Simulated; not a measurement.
# AlCu3: a trial structure relaxed

Aim: relax AlCu3 from this start, structure listed in a database for this formula (Pmmn, No. 59), and see where it ends.

Computed with an electronic-structure code (DFT PBE, scalar-relativistic, plane waves, PAW, unless a step's input says otherwise).

**1. The system as given**

Symmetry: Pmmn, No. 59, orthorhombic system. The conventional cell has a = 4.173 Å, b = 5.107 Å, c = 4.512 Å, α = 90.00°, β = 90.00°, γ = 90.00°. Al (site symmetry mm2) has 12 Cu at 2.55 to 2.60 Å as nearest neighbours. Cu (site symmetry mm2) has 4 Al at 2.55 Å and 8 Cu at 2.58 to 2.60 Å as nearest neighbours. Around Cu (site symmetry m) lie 8 Cu at 2.54 to 2.60 Å and 4 Al at 2.57 to 2.60 Å.

As a file:

```cif
data_structure
_symmetry_space_group_name_H-M 'P 1'
_symmetry_Int_Tables_number 1
_cell_length_a 4.1725
_cell_length_b 5.1070
_cell_length_c 4.5117
_cell_angle_alpha 90.000
_cell_angle_beta 90.000
_cell_angle_gamma 90.000
_cell_volume 96.14
loop_
_atom_site_label
_atom_site_type_symbol
_atom_site_fract_x
_atom_site_fract_y
_atom_site_fract_z
_atom_site_occupancy
Al1 Al 0.00000 0.00000 0.66111 1
Al2 Al 0.50000 0.50000 0.33889 1
Cu1 Cu 0.00000 0.50000 0.66267 1
Cu2 Cu 0.50000 0.00000 0.33733 1
Cu3 Cu 0.00000 0.25094 0.16006 1
Cu4 Cu 0.00000 0.74906 0.16006 1
Cu5 Cu 0.50000 0.24906 0.83994 1
Cu6 Cu 0.50000 0.75094 0.83994 1
```

**2. A first look at the start**

File input.yaml:

```yaml
crystal:
  lattice:
    - [4.1725144, 0.0, 0.0]
    - [0.0, 5.10701746, 0.0]
    - [0.0, 0.0, 4.51171531]
  atoms:
    - { symbol: Al, position: [0.0, 0.0, 0.66111] }
    - { symbol: Al, position: [0.5, 0.5, 0.33889] }
    - { symbol: Cu, position: [0.0, 0.5, 0.66267495] }
    - { symbol: Cu, position: [0.5, 0.0, 0.33732505] }
    - { symbol: Cu, position: [0.0, 0.25094031, 0.16006468] }
    - { symbol: Cu, position: [0.0, 0.74905969, 0.16006468] }
    - { symbol: Cu, position: [0.5, 0.24905969, 0.83993532] }
    - { symbol: Cu, position: [0.5, 0.75094031, 0.83993532] }
basis:
  ecutwfc: 420
kpoints:
  mp_grid: { grid: [4, 4, 4] }
hamiltonian:
  xc: pbe
scf:
  occupations: { method: gaussian, width: 0.1 }
  lower_state_search: "off"
output:
  forces: true
  stress: true
  eigenvalues: true
```

The program printed, cut to the lines that bear on the results:

```text
[...]
SCF converged after 7 iterations
Free energy (F): -40827.574030 eV
[...]
E sigma→0 (E₀):  -40827.571910 eV
Entropy (-TS):   -0.004240 eV (-0.530 meV/atom)
Fermi energy:    15.494438 eV
[...]
--- Forces (eV/Å), atoms counted from 1 ---
  atom   1  Al     0.00000000     0.00000000    -0.00282884
  atom   2  Al    -0.00000000     0.00000000     0.00282884
  atom   3  Cu     0.00000000     0.00000000    -0.03436960
  atom   4  Cu    -0.00000000     0.00000000     0.03436960
  atom   5  Cu    -0.00000000     0.00470681     0.02224102
  atom   6  Cu     0.00000000    -0.00470681     0.02224102
  atom   7  Cu     0.00000000    -0.00470681    -0.02224102
  atom   8  Cu    -0.00000000     0.00470681    -0.02224102
[...]
--- Stress (GPa, compression-positive) ---
        7.012637      -0.000000       0.000000
       -0.000000       4.467629       0.000000
        0.000000       0.000000       6.256969
  P = ⅓ Tr σ = 5.9124 GPa (59.124 kbar)
--- Band table (eV; the first three rows and the last of 27) ---
[...]
```

It took 13 s on 1 thread of an Arm CPU, shared host; peak memory 0.42 GiB.

From the probe: pressure 5.9 GPa, largest force 0.03 eV/Å, gap on this mesh none (metal). Stress or forces are large, so a loose relaxation on a coarse mesh comes first.

**3. A loose first relaxation**

input.yaml, as its differences from that of step 2:

```diff
@@ -27 +27,6 @@
   eigenvalues: true
+relax:
+  adjacent_minimum: "off"
+  f_tol: 0.04
+  max_steps: 70
+  cell: { stress_tol: 0.4 }
```

The program printed:

```text
Warning: RAYON_NUM_THREADS=1 ignored (pool sized by the plan → 1); use --threads N
Engine: dft, aarch64-unknown-linux-gnu
Pseudopotentials: kind: paw
Pseudopotential: Al, paw, valence charge 3, recommended cutoff 420 eV (normal), Al.paw
Pseudopotential: Cu, paw, valence charge 19, recommended cutoff 420 eV (normal), Cu.paw
Functional definition: PBE
  parameter kappa = 0.804
  parameter beta = 0.06672455060314922
  exchange = pbe_x(kappa = kappa, mu = beta*pi^2/3)
  correlation = pbe_c(beta = beta)
Crystal: 8 atoms, lattice volume = 96.141 Å³
Basis set: ecut = 420 eV, 1875 PW (Γ), exchange–correlation on 60×72×64 points (8 copies of the dense FFT grid, shifted against one another)
Bands: 72, of which v1, the nominal top of the filled ones, is band 60 counted from 1 (59 counted from 0)
Symmetry: 8 space group operations
Space group: Pmmn (ITA 59), of the structure as read, at distance tolerance 4.6e-5 Å
k-points: 27 of 64
Non-local potential: Al, projectors of the file, l = 0: 2, l = 1: 2, l = 2: 1
Non-local potential: Cu, projectors of the file, l = 0: 3, l = 1: 2, l = 2: 3, l = 3: 1
PAW form: soft (Blöchl's): semilocal exchange-correlation on the pseudo side does not see the compensation charge
PAW one-centre angular grid: Al, 110 points (default); XC on 64 Gauss nodes
PAW one-centre angular grid: Cu, 590 points (default); XC on 64 Gauss nodes
Initial density: superposition of atomic densities (neutral atoms: chi_scale 0, normalization atom), corrected by the library's trained network
Initial wavefunctions: pseudopotential atomic-orbital guess
Functional: x = pbe(κ = 0.804, μ = 0.2195149727645171), c = pbe(β = 0.06672455060314922)
SCF iter   1: F=—  HF=-40827.574509 eV  |F-HF|=—  |Δ(HF+E_count)|=         —  Δρ=2.98e-3  dr2=5.94e-3  ethr=1.77e-3  ⟨swp⟩=5.3  Hψ=7002  notcnv=0  defer=29
preconditioner: auto → Resta (q_TF=auto, 2.831 Å⁻¹)  ε∞=14.1  [insulator: Δε(μ)=0.247 eV  Ē_g=8.885 eV  σ=0.100 eV  W_gap=0.81  n_scr=34 (ndim 8)  ℏωp=32.1 eV  f_vac=0.000  D(μ)=0.84/eV (n_scr^D=2)  ε∞_Penn≈14.1]
SCF iter   2: F=—  HF=-40827.573961 eV  |F-HF|=—  |Δ(HF+E_count)|=   5.48e-4  Δρ=1.21e-3  dr2=9.69e-4  ethr=4.95e-6  ⟨swp⟩=2.7  Hψ=3233  notcnv=0  defer=41
SCF iter   3: F=—  HF=-40827.573926 eV  |F-HF|=—  |Δ(HF+E_count)|=   3.47e-5  Δρ=7.60e-4  dr2=5.08e-4  ethr=8.08e-7  ⟨swp⟩=2.0  Hψ=2778  notcnv=0  defer=41
SCF iter   4: F=—  HF=-40827.573847 eV  |F-HF|=—  |Δ(HF+E_count)|=   7.94e-5  Δρ=1.37e-4  dr2=2.52e-5  ethr=4.24e-7  ⟨swp⟩=2.2  Hψ=2662  notcnv=0  defer=41
SCF iter   5: F=—  HF=-40827.574030 eV  |F-HF|=—  |Δ(HF+E_count)|=   1.84e-4  Δρ=5.70e-5  dr2=1.99e-6  ethr=2.10e-8  ⟨swp⟩=2.0  Hψ=2774  notcnv=0  defer=41
SCF iter   6: F=—  HF=-40827.574030 eV  |F-HF|=—  |Δ(HF+E_count)|=   4.04e-7  Δρ=5.34e-6  dr2=2.45e-8  ethr=8.33e-11  ⟨swp⟩=7.4  Hψ=9110  notcnv=0
SCF iter   7: F=-40827.574030 eV  HF=-40827.574030 eV  |F-HF|=4.75e-9  |Δ(HF+E_count)|=   1.73e-8  Δρ=3.47e-6  dr2=9.51e-9  ethr=2.04e-11  ⟨swp⟩=3.0  Hψ=5297  notcnv=0
SCF 1 converged in 7 iterations: F = -40827.574030 eV  dr2 = 9.51e-9
relax step   1: F+E_penalty+E_count = -40827.57403004 eV  Δ(F+E_penalty+E_count) = +0.000e0 eV  max|allowed force component| = 3.437e-2 eV/Å  Δτ_max = 0.0000 Å  P = +5.912 GPa  Ω = 96.141 Å³  (7 SCF iters, dr2 threshold 1.00e-7 eV, accepted)
Crystal: 8 atoms, lattice volume = 98.346 Å³
Basis set: ecut = 420 eV, 1917 PW (Γ), exchange–correlation on 60×72×64 points (8 copies of the dense FFT grid, shifted against one another)
Initial density: handed on by an earlier stage of this run
Initial wavefunctions: those handed on with the density
iter 1 solved again at ethr=5.37e-5 eV; its pass at ethr=3.10e-3 eV (dr2=6.45e-2 eV) is discarded
SCF iter   1: F=—  HF=-40827.646041 eV  |F-HF|=—  |Δ(HF+E_count)|=         —  Δρ=9.53e-3  dr2=6.51e-2  ethr=5.37e-5  ⟨swp⟩=1.9  Hψ=7604  notcnv=0
preconditioner: auto → Resta (q_TF=auto, 2.820 Å⁻¹)  ε∞=14.1  [insulator: Δε(μ)=0.232 eV  Ē_g=8.767 eV  σ=0.100 eV  W_gap=0.75  n_scr=34 (ndim 8)  ℏωp=31.8 eV  f_vac=0.000  D(μ)=0.83/eV (n_scr^D=2)  ε∞_Penn≈14.1]
SCF iter   2: F=—  HF=-40827.635130 eV  |F-HF|=—  |Δ(HF+E_count)|=   1.09e-2  Δρ=1.71e-3  dr2=3.83e-3  ethr=5.37e-5  ⟨swp⟩=2.0  Hψ=2597  notcnv=0
SCF iter   3: F=—  HF=-40827.633358 eV  |F-HF|=—  |Δ(HF+E_count)|=   1.77e-3  Δρ=1.45e-3  dr2=2.38e-3  ethr=3.20e-6  ⟨swp⟩=2.0  Hψ=2791  notcnv=0
SCF iter   4: F=—  HF=-40827.632923 eV  |F-HF|=—  |Δ(HF+E_count)|=   4.36e-4  Δρ=3.38e-4  dr2=7.92e-5  ethr=1.99e-6  ⟨swp⟩=2.4  Hψ=2751  notcnv=0
SCF iter   5: F=—  HF=-40827.633152 eV  |F-HF|=—  |Δ(HF+E_count)|=   2.29e-4  Δρ=8.77e-5  dr2=7.65e-6  ethr=6.60e-8  ⟨swp⟩=2.0  Hψ=2932  notcnv=0
SCF iter   6: F=—  HF=-40827.633152 eV  |F-HF|=—  |Δ(HF+E_count)|=   6.38e-7  Δρ=6.00e-5  dr2=2.42e-6  ethr=6.67e-10  ⟨swp⟩=6.4  Hψ=8614  notcnv=0
SCF iter   7: F=-40827.633152 eV  HF=-40827.633152 eV  |F-HF|=2.10e-7  |Δ(HF+E_count)|=   5.67e-7  Δρ=1.37e-5  dr2=1.68e-7  ethr=6.67e-10  ⟨swp⟩=5.0  Hψ=7557  notcnv=0
SCF 2 converged in 7 iterations: F = -40827.633152 eV  dr2 = 1.68e-7
relax step   2: F+E_penalty+E_count = -40827.63315163 eV  Δ(F+E_penalty+E_count) = -5.912e-2 eV  max|allowed force component| = 2.393e-2 eV/Å  Δτ_max = 0.0025 Å  P = +2.448 GPa  Ω = 98.346 Å³  energy of the carried Pulay correction = -1.347e-3 eV  (7 SCF iters, dr2 threshold 8.00e-7 eV, accepted)
Crystal: 8 atoms, lattice volume = 99.965 Å³
Basis set: ecut = 420 eV, 1969 PW (Γ), exchange–correlation on 60×72×64 points (8 copies of the dense FFT grid, shifted against one another)
iter 1 solved again at ethr=2.78e-5 eV; its pass at ethr=3.10e-3 eV (dr2=3.33e-2 eV) is discarded
SCF iter   1: F=—  HF=-40827.652726 eV  |F-HF|=—  |Δ(HF+E_count)|=         —  Δρ=6.79e-3  dr2=3.36e-2  ethr=2.78e-5  ⟨swp⟩=1.7  Hψ=7705  notcnv=0
preconditioner: auto → Resta (q_TF=auto, 2.813 Å⁻¹)  ε∞=14.3  [insulator: Δε(μ)=0.229 eV  Ē_g=8.633 eV  σ=0.100 eV  W_gap=0.78  n_scr=34 (ndim 8)  ℏωp=31.5 eV  f_vac=0.000  D(μ)=0.86/eV (n_scr^D=2)  ε∞_Penn≈14.3]
SCF iter   2: F=—  HF=-40827.647136 eV  |F-HF|=—  |Δ(HF+E_count)|=   5.59e-3  Δρ=1.23e-3  dr2=2.02e-3  ethr=2.78e-5  ⟨swp⟩=2.1  Hψ=2528  notcnv=0
SCF iter   3: F=—  HF=-40827.646231 eV  |F-HF|=—  |Δ(HF+E_count)|=   9.05e-4  Δρ=1.02e-3  dr2=1.21e-3  ethr=1.68e-6  ⟨swp⟩=2.0  Hψ=2806  notcnv=0
SCF iter   4: F=—  HF=-40827.646020 eV  |F-HF|=—  |Δ(HF+E_count)|=   2.11e-4  Δρ=2.26e-4  dr2=3.92e-5  ethr=1.01e-6  ⟨swp⟩=2.5  Hψ=2833  notcnv=0
SCF iter   5: F=—  HF=-40827.646200 eV  |F-HF|=—  |Δ(HF+E_count)|=   1.81e-4  Δρ=3.86e-5  dr2=2.37e-6  ethr=3.27e-8  ⟨swp⟩=2.0  Hψ=3053  notcnv=0
SCF iter   6: F=—  HF=-40827.646201 eV  |F-HF|=—  |Δ(HF+E_count)|=   1.09e-7  Δρ=3.43e-5  dr2=8.09e-7  ethr=6.67e-10  ⟨swp⟩=5.9  Hψ=7886  notcnv=0
SCF iter   7: F=-40827.646200 eV  HF=-40827.646200 eV  |F-HF|=9.46e-8  |Δ(HF+E_count)|=   1.77e-7  Δρ=1.02e-5  dr2=8.12e-8  ethr=6.67e-10  ⟨swp⟩=5.0  Hψ=7120  notcnv=0
SCF 3 converged in 7 iterations: F = -40827.646200 eV  dr2 = 8.12e-8
relax step   3: F+E_penalty+E_count = -40827.64620034 eV  Δ(F+E_penalty+E_count) = -1.305e-2 eV  max|allowed force component| = 9.337e-3 eV/Å  Δτ_max = 0.0032 Å  P = +0.173 GPa  Ω = 99.965 Å³  energy of the carried Pulay correction = -2.317e-3 eV  (7 SCF iters, dr2 threshold 8.00e-7 eV, accepted)
Initial wavefunctions: pseudopotential atomic-orbital guess (no wavefunctions were taken with the density)
iter 1 solved again at ethr=4.22e-8 eV; its pass at ethr=3.10e-3 eV (dr2=5.07e-5 eV) is discarded
SCF iter   1: F=—  HF=-40827.646785 eV  |F-HF|=—  |Δ(HF+E_count)|=         —  Δρ=7.35e-4  dr2=1.19e-5  ethr=4.22e-8  ⟨swp⟩=3.0  Hψ=11673  notcnv=0
preconditioner: auto → Resta (q_TF=auto, 2.813 Å⁻¹)  ε∞=14.5  [insulator: Δε(μ)=0.236 eV  Ē_g=8.588 eV  σ=0.100 eV  W_gap=0.84  n_scr=34 (ndim 8)  ℏωp=31.5 eV  f_vac=0.000  D(μ)=0.89/eV (n_scr^D=2)  ε∞_Penn≈14.5]
SCF iter   2: F=—  HF=-40827.647967 eV  |F-HF|=—  |Δ(HF+E_count)|=   1.18e-3  Δρ=3.75e-4  dr2=3.87e-6  ethr=9.93e-9  ⟨swp⟩=2.0  Hψ=2882  notcnv=0
SCF iter   3: F=—  HF=-40827.648305 eV  |F-HF|=—  |Δ(HF+E_count)|=   3.38e-4  Δρ=4.36e-5  dr2=3.47e-7  ethr=3.23e-9  ⟨swp⟩=2.6  Hψ=2961  notcnv=0
SCF iter   4: F=—  HF=-40827.648307 eV  |F-HF|=—  |Δ(HF+E_count)|=   2.32e-6  Δρ=5.47e-6  dr2=1.12e-8  ethr=2.89e-10  ⟨swp⟩=2.0  Hψ=3222  notcnv=0
iter 5 did not close the SCF: its close was put off for the readings that it lacked (scf_convergence_deferred on its scf_iter line)
SCF iter   5: F=-40827.648307 eV  HF=-40827.648307 eV  |F-HF|=1.91e-9  |Δ(HF+E_count)|=   4.39e-8  Δρ=1.56e-6  dr2=5.48e-10  ethr=9.34e-12  ⟨swp⟩=2.0  Hψ=2854  notcnv=0
SCF iter   6: F=-40827.648307 eV  HF=-40827.648307 eV  |F-HF|=1.46e-11  |Δ(HF+E_count)|=   1.95e-9  Δρ=3.22e-7  dr2=4.90e-11  ethr=1.00e-12  ⟨swp⟩=1.7  Hψ=5996  notcnv=0
SCF 4 converged in 6 iterations: F = -40827.648307 eV  dr2 = 4.90e-11
relax step   4: F+E_penalty+E_count = -40827.64830732 eV  Δ(F+E_penalty+E_count) = -2.107e-3 eV  max|allowed force component| = 9.339e-3 eV/Å  Δτ_max = 0.0000 Å  P = +0.159 GPa  Ω = 99.965 Å³  stress off target by 2.14e-1 GPa  SCF on the basis re-selected at this cell (its energy is not comparable with the rows above)  (6 SCF iters)
basis re-selected at this cell: Δ(F+E_penalty+E_count) = -2.107e-3 eV, ΔP = -0.014 GPa vs the last step (what re-selecting the basis moved, of the pressure what is left beyond the Pulay correction that the steps carried, after the strain that the cell walked since its last selection, with what the two solves' SCF thresholds leave and, on support functions, any second-order correction that the steps lacked; it is no measure of the basis error at this ecutwfc). This SCF's stress stands 2.14e-1 GPa from its target on what of the cell is left free (relax.cell.stress_tol is 4.00e-1 GPa) and its largest allowed force component is 9.34e-3 eV/Å (relax.f_tol is 4.00e-2 eV/Å): within both
SCF converged after 6 iterations
Free energy (F): -40827.648307 eV
Harris-Foulkes:  -40827.648307 eV  (|F-HF|=1.46e-11)
Internal energy: -40827.643859 eV  (E = F + TS)
E sigma→0 (E₀):  -40827.646083 eV
Entropy (-TS):   -0.004449 eV (-0.556 meV/atom)
Fermi energy:    14.762828 eV
--- Per-component energies (eV) ---
  E_band       = -2378.273671
  E_kinetic    = 1847.007489
  E_local      = -28240.349764  (includes V_loc(G=0)·N_el)
  E_nonlocal   = 2350.205100
  E_hartree    = 12562.991883
  E_xc         = -619.590338
  E_vxc        = -755.101118  (∫ρ·V_xc dr)
  E_paw        = -10905.101959  (= ΣΔE_a)
  E_vpaw       = -2706.019521  (= ΣTr[D̂ρ^β])
  E_aug_tail   = 0.001676  (compensation charges beyond the density's cutoff)
  E_ewald      = -17822.807944
  E_smearing   = -0.004449  (= −TS)
  E_closure    = -0.000000  (closes the sum)
  Σ components = -40827.648307   (vs F -40827.648307, Δ=0.00e0)
--- Forces (eV/Å), atoms counted from 1 ---
  atom   1  Al    -0.00000000     0.00000000     0.00428508
  atom   2  Al     0.00000000     0.00000000    -0.00428508
  atom   3  Cu     0.00000000     0.00000000    -0.00933945
  atom   4  Cu    -0.00000000     0.00000000     0.00933945
  atom   5  Cu     0.00000000     0.00135012     0.00372964
  atom   6  Cu    -0.00000000    -0.00135012     0.00372964
  atom   7  Cu    -0.00000000    -0.00135012    -0.00372964
  atom   8  Cu     0.00000000     0.00135012    -0.00372964
  max |Σ_I F_I| component: 8.67e-19 eV/Å
--- Stress (GPa, compression-positive) ---
        0.213739      -0.000000       0.000000
       -0.000000       0.093684       0.000000
        0.000000       0.000000       0.169705
  P = ⅓ Tr σ = 0.1590 GPa (1.590 kbar)
--- Band table (eV; the first three rows and the last of 27) ---
  k-point 0: bands = ["-98.3263", "-98.3258", "-98.2828", "-98.2792", "-98.2791", "-98.2751", "-55.7456", "-55.7453", "-55.7024", "-55.6938", "-55.6862", "-55.6775", "-55.6623", "-55.6621", "-55.6603", "-55.6541", "-55.6510", "-55.6498", "-55.6297", "-55.6294", "-55.6289", "-55.6184", "-55.6034", "-55.6024", "4.3376", "8.5840", "9.1202", "9.7606", "10.0252", "10.1087", "10.2790", "10.3300", "10.4132", "10.4981", "10.5653", "10.7212", "10.8726", "10.9860", "11.1658", "11.1967", "11.2828", "11.4811", "11.5143", "11.5430", "11.5548", "11.7402", "11.9240", "11.9934", "12.0828", "12.1666", "12.1752", "12.3196", "12.3221", "12.3353", "12.3702", "12.5123", "12.6555", "13.1793", "13.5919", "14.2431", "16.2475", "17.8169", "18.3054", "18.6539", "18.6673", "19.1567", "19.2281", "19.9709", "20.4042", "20.7113", "21.0016", "21.9598"]
  k-point 1: bands = ["-98.3262", "-98.3258", "-98.2829", "-98.2791", "-98.2791", "-98.2751", "-55.7473", "-55.7453", "-55.7014", "-55.6944", "-55.6843", "-55.6774", "-55.6622", "-55.6616", "-55.6562", "-55.6551", "-55.6499", "-55.6487", "-55.6320", "-55.6297", "-55.6288", "-55.6225", "-55.6033", "-55.6024", "4.7873", "7.9480", "9.1492", "9.3843", "9.9525", "10.0785", "10.2837", "10.4135", "10.4511", "10.5750", "10.6492", "10.7358", "10.8176", "11.0260", "11.1704", "11.2492", "11.2559", "11.3784", "11.4438", "11.4648", "11.5604", "11.7314", "11.7936", "11.9093", "11.9940", "12.0302", "12.0814", "12.2304", "12.3527", "12.4138", "12.5622", "12.6184", "12.6253", "13.5246", "13.6420", "15.7930", "15.8229", "16.2630", "16.8580", "17.8512", "19.0816", "19.6132", "19.6674", "20.0487", "20.3496", "21.9630", "22.1973", "23.4201"]
  k-point 2: bands = ["-98.3260", "-98.3259", "-98.2830", "-98.2791", "-98.2791", "-98.2750", "-55.7484", "-55.7458", "-55.7001", "-55.6953", "-55.6814", "-55.6786", "-55.6622", "-55.6610", "-55.6561", "-55.6489", "-55.6489", "-55.6474", "-55.6371", "-55.6297", "-55.6282", "-55.6275", "-55.6032", "-55.6024", "5.8628", "6.3725", "9.1436", "9.8120", "10.0006", "10.0050", "10.2114", "10.3049", "10.4274", "10.5888", "10.6931", "10.7818", "10.8183", "10.8600", "11.1531", "11.2610", "11.2827", "11.3275", "11.4102", "11.4571", "11.6040", "11.7401", "11.8764", "11.9127", "11.9351", "11.9637", "12.0152", "12.0876", "12.3823", "12.4783", "12.5435", "12.6123", "13.2051", "13.4619", "14.2849", "14.8354", "15.3667", "15.6961", "16.4059", "17.4736", "19.6720", "20.2270", "20.5253", "20.8522", "21.4768", "21.8651", "22.3003", "22.9013"]
  k-point 26: bands = ["-98.3258", "-98.3258", "-98.2793", "-98.2793", "-98.2790", "-98.2790", "-55.7491", "-55.7491", "-55.6929", "-55.6929", "-55.6696", "-55.6696", "-55.6656", "-55.6656", "-55.6587", "-55.6587", "-55.6430", "-55.6430", "-55.6334", "-55.6334", "-55.6201", "-55.6201", "-55.6190", "-55.6190", "8.2690", "8.2690", "8.8713", "8.8713", "9.2347", "9.2347", "9.7007", "9.7007", "10.6407", "10.6407", "10.7567", "10.7567", "10.9534", "10.9534", "11.1720", "11.1720", "11.2510", "11.2510", "11.4241", "11.4241", "11.5404", "11.5404", "11.7921", "11.7921", "11.8314", "11.8314", "12.3791", "12.3791", "12.4530", "12.4530", "12.4637", "12.4637", "12.5342", "12.5342", "12.8294", "12.8294", "12.9048", "12.9048", "21.4219", "21.4219", "21.8550", "21.8550", "22.4653", "22.4653", "22.6353", "22.6353", "24.0975", "24.0975"]
--- Relaxed structure (3 steps of the walk, 3 accepted, 1 SCFs on fresh bases) ---
  F+E_penalty+E_count = -40827.64830732 eV   max|allowed force component| = 9.339e-3 eV/Å   (the final SCF, on the basis selected at the relaxed cell)
  cell:  # Å, volume = 99.9647 Å³
    - [4.242776875632936, 3.467208216341841e-34, -2.63124101793531e-33]
    - [4.243746384269695e-34, 5.142327426637175, 1.2077064808988858e-34]
    - [-4.362556365743249e-33, 1.0669295459698163e-34, 4.5818042832928025]
  atoms:
    - { symbol: Al, position: [2.3872101989936166e-34, 2.6727647100921956e-51, 0.6608800507406937] }
    - { symbol: Al, position: [0.5, 0.5, 0.33911994925930616] }
    - { symbol: Cu, position: [-7.55108482884084e-34, 0.5, 0.6614082837819518] }
    - { symbol: Cu, position: [0.5, 5.345529420184391e-51, 0.33859171621804796] }
    - { symbol: Cu, position: [2.6324221227573128e-34, 0.2510442569879905, 0.15970880753881955] }
    - { symbol: Cu, position: [2.574725199518796e-34, 0.7489557430120094, 0.15970880753881955] }
    - { symbol: Cu, position: [0.5, 0.24895574301200948, 0.8402911924611802] }
    - { symbol: Cu, position: [0.5, 0.7510442569879905, 0.8402911924611802] }
```

Run time: 65 s. Hardware: 1 thread of an Arm CPU, shared host; peak memory 0.45 GiB.

The steps of the relaxation:

```
step  E - E(step 1) (eV/cell)  largest force component (eV/Å)  pressure (GPa)  volume (Å³)
   1                   0.0000                          0.0344            5.91        96.14
   2                  -0.0591                          0.0239            2.45        98.35
   3                  -0.0722                          0.0093            0.17        99.96
   4                  -0.0743                          0.0093            0.16        99.96
```

Step 1 is the start. Step 4 repeats the geometry before it on a plane-wave basis chosen anew for that cell, so its energy need not be comparable with the rows above.

|  | before | after | change |
| --- | --- | --- | --- |
| a (Å) | 4.173 | 4.243 | +1.7 % |
| b (Å) | 5.107 | 5.142 | +0.7 % |
| c (Å) | 4.512 | 4.582 | +1.6 % |
| volume (Å³/atom) | 12.02 | 12.50 | +4.0 % |
| shortest distance (Å) | 2.537 | 2.560 | +0.9 % |
| space group (0.01 Å) | Pmmn | Pmmn | same |

The run keeps the 8 symmetry operations of the start, so it could not have lowered the symmetry.

(Part 1 of 2 ends here.)
